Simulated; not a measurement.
# H4CN2O: from the listed structure to its properties

This session takes H4CN2O and sets out to relax cell and atoms and see whether it has a gap, which orbitals make up the states near it and how charge is shared.

Computed with an electronic-structure code (DFT r2SCAN+D3(BJ), scalar-relativistic, plane waves, PAW, unless a step's input says otherwise).

**1. The structure to begin with**

Symmetry: P-42_1m, No. 113, tetragonal system. Conventional cell: a = 5.578 Å, b = 5.578 Å, c = 4.686 Å, α = 90.00°, β = 90.00°, γ = 90.00°. H (site symmetry m) has 1 N at 1.00 Å in its first shell of neighbours. C (site symmetry 2mm) has 1 O at 1.26 Å and 2 N at 1.34 Å in its first shell of neighbours. N (site symmetry m) has 2 H at 1.00 Å and 1 C at 1.34 Å in its first shell of neighbours. Around O (site symmetry 2mm) lie 1 C at 1.26 Å.

As a file:

```cif
data_structure
_symmetry_space_group_name_H-M 'P-42_1m'
_symmetry_Int_Tables_number 113
_cell_length_a 5.5780
_cell_length_b 5.5780
_cell_length_c 4.6860
_cell_angle_alpha 90.000
_cell_angle_beta 90.000
_cell_angle_gamma 90.000
_cell_volume 145.80
loop_
_atom_site_label
_atom_site_type_symbol
_atom_site_symmetry_multiplicity
_atom_site_Wyckoff_symbol
_atom_site_fract_x
_atom_site_fract_y
_atom_site_fract_z
_atom_site_occupancy
H1 H 4 e 0.25570 0.75570 0.28410 1
H2 H 4 e 0.14310 0.64310 0.96520 1
C1 C 2 c 0.00000 0.50000 0.32797 1
N1 N 4 e 0.14499 0.64499 0.17840 1
O1 O 2 c 0.00000 0.50000 0.59634 1
```

Source of the structure: the Crystallography Open Database.

**2. Quick check of gap, pressure and forces**

Contents of input.yaml:

```yaml
crystal:
  lattice:
    - [5.578, 0.0, 0.0]
    - [0.0, 5.578, 0.0]
    - [0.0, 0.0, 4.686]
  atoms:
    - { symbol: H, position: [0.2557, 0.7557, 0.2841] }
    - { symbol: H, position: [0.7557, 0.7443, 0.7159] }
    - { symbol: H, position: [0.7443, 0.2443, 0.2841] }
    - { symbol: H, position: [0.2443, 0.2557, 0.7159] }
    - { symbol: H, position: [0.1431, 0.6431, 0.9652] }
    - { symbol: H, position: [0.6431, 0.8569, 0.0348] }
    - { symbol: H, position: [0.8569, 0.3569, 0.9652] }
    - { symbol: H, position: [0.3569, 0.1431, 0.0348] }
    - { symbol: C, position: [0.0, 0.5, 0.32797] }
    - { symbol: C, position: [0.5, 0.0, 0.67203] }
    - { symbol: "N", position: [0.14499, 0.64499, 0.1784] }
    - { symbol: "N", position: [0.64499, 0.85501, 0.8216] }
    - { symbol: "N", position: [0.85501, 0.35501, 0.1784] }
    - { symbol: "N", position: [0.35501, 0.14499, 0.8216] }
    - { symbol: O, position: [0.0, 0.5, 0.59634] }
    - { symbol: O, position: [0.5, 0.0, 0.40366] }
basis:
  ecutwfc: 500
kpoints:
  mp_grid: { grid: [4, 4, 4] }
hamiltonian:
  xc: r2scan
  dispersion: d3bj
scf:
  occupations: { method: gaussian, width: 0.1 }
output:
  forces: true
  stress: true
  eigenvalues: true
```

Command:

```
> dft run input.yaml --threads 8 --pin off --max-ram 22528MiB --backend cpu --events-out ev --progress --plain --runs-dir out
```

The log of the run (excerpt; [...] marks lines left out):

```text
[...]
SCF converged after 7 iterations
Free energy (F): -3311.312772 eV
[...]
E sigma→0 (E₀):  -3311.312772 eV
Fermi energy:    2.555077 eV
[...]
--- Forces (eV/Å), atoms counted from 1 ---
  atom   1  H      0.23107425     0.23107425     0.08593176
  atom   2  H      0.23107425    -0.23107425    -0.08593176
  atom   3  H     -0.23107425    -0.23107425     0.08593176
  atom   4  H     -0.23107425     0.23107425    -0.08593176
  atom   5  H      0.01808393     0.01808393    -0.52342634
  atom   6  H      0.01808393    -0.01808393     0.52342634
  atom   7  H     -0.01808393    -0.01808393    -0.52342634
  atom   8  H     -0.01808393     0.01808393     0.52342634
[...]
--- Stress (GPa, compression-positive) ---
        0.569557       0.000000       0.000000
        0.000000       0.569557      -0.000000
        0.000000      -0.000000       2.487908
  P = ⅓ Tr σ = 1.2090 GPa (12.090 kbar)
--- Band table (eV; the first three rows and the last of 18) ---
[...]
```

It took 3 s on 8 threads of Intel Xeon Platinum 8259CL at 2.50GHz (Skylake/Cascade Lake), shared host; peak memory 0.89 GiB.

Read-out: pressure 1.2 GPa, largest force 0.52 eV/Å, gap on this mesh 5.62 eV. The gap decides the next run's mesh: 4×4×6 points and a smearing of 0.02 eV.

[end of part 1 of 3]
